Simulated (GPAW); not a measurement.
**AgAu3: relaxation of cell and atoms with PBEsol+D3**

The system is AgAu3.

```
CELL_PARAMETERS angstrom
4.12163 0.00000 0.00000
0.00000 4.12163 0.00000
0.00000 0.00000 4.12163
ATOMIC_POSITIONS crystal
Au 0.00000 0.00000 0.50000
Au 0.00000 0.50000 0.00000
Au 0.50000 0.00000 0.00000
Ag 0.50000 0.50000 0.50000
```

The cell comes from a database or a generator and needn't be the stable form of this composition.

* Program: GPAW 26.7.0
* Task: relaxation of cell and atoms
* Functional: PBEsol
* Dispersion: D3
* Potentials or basis: PAW data sets generated in the run's folder for this functional
* Cutoff: 600 eV
* Basis: pw
* k mesh: 7 × 7 × 7
* Occupations: fermi-dirac, width 0.05 eV
* Spin: no spin polarisation
* Maxiter: 150
* Optimizer: BFGS
* Fmax: 0.02 eV/Å
* Max steps: 60
* Convergence: density=1e-05 forces=0.0001

The relaxed volume is 16.56 Å³/atom, the relaxed cell is a = 4.046 Å, b = 4.046 Å, c = 4.046 Å, α = 90.00°, β = 90.00°, γ = 90.00° and the space group after relaxing (to 0.05 Å) is Pm-3m (No. 221). The energy gained by relaxing is 25.8 meV/atom and the ionic steps are 4. The pressure after relaxing is -0.1 GPa, the band gap on the k mesh is none (metal or under the smearing width) and the dispersion energy per atom is -0.523 eV.

Step by step:
| step | energy change (eV) | largest force (eV/Å) | pressure (GPa) | volume (Å³) |
| --- | --- | --- | --- | --- |
| 1 | 0.0000 | 0.0000 | -8.02 | 70.02 |
| 2 | -0.0304 | 0.0000 | -6.90 | 69.36 |
| 3 | -0.1014 | 0.0000 | 1.23 | 65.72 |
| 4 | -0.1031 | 0.0000 | -0.14 | 66.24 |

Final structure:
```xyz
4
Lattice="4.0461 0.0000 0.0000 0.0000 4.0461 0.0000 0.0000 0.0000 4.0461" Properties=species:S:1:pos:R:3 pbc="T T T"
Au    0.0000    0.0000    2.0230
Au    0.0000    2.0230    0.0000
Au    2.0230    0.0000    0.0000
Ag    2.0230    2.0230    2.0230
```

Levels at points of the mesh, in eV from the Fermi level:
| k point | band 21 | band 22 | band 23 | band 24 | band 25 | band 26 | band 27 | band 28 | band 29 | band 30 |
| --- | --- | --- | --- | --- | --- | --- | --- | --- | --- | --- |
| (0.00, 0.00, 0.00) | -1.88 | -1.51 | -1.51 | -1.51 | 1.19 | 1.19 | 1.19 | 5.90 | 5.90 | 7.75 |

Wall time 3 min on 1 thread of Arm Neoverse V1, with other jobs on the host, peak memory 0.25 GiB.

Caveat: with this Au data set, volumes or pressures lay over 1.5 % or 2 GPa off other programs in two to four cells of ten; the real-space grid changes only in steps as the cell moves; pairwise dispersion overbinds metals, which lowers pressure and volume. The run has no spin-orbit coupling, so splittings on Au are missing.
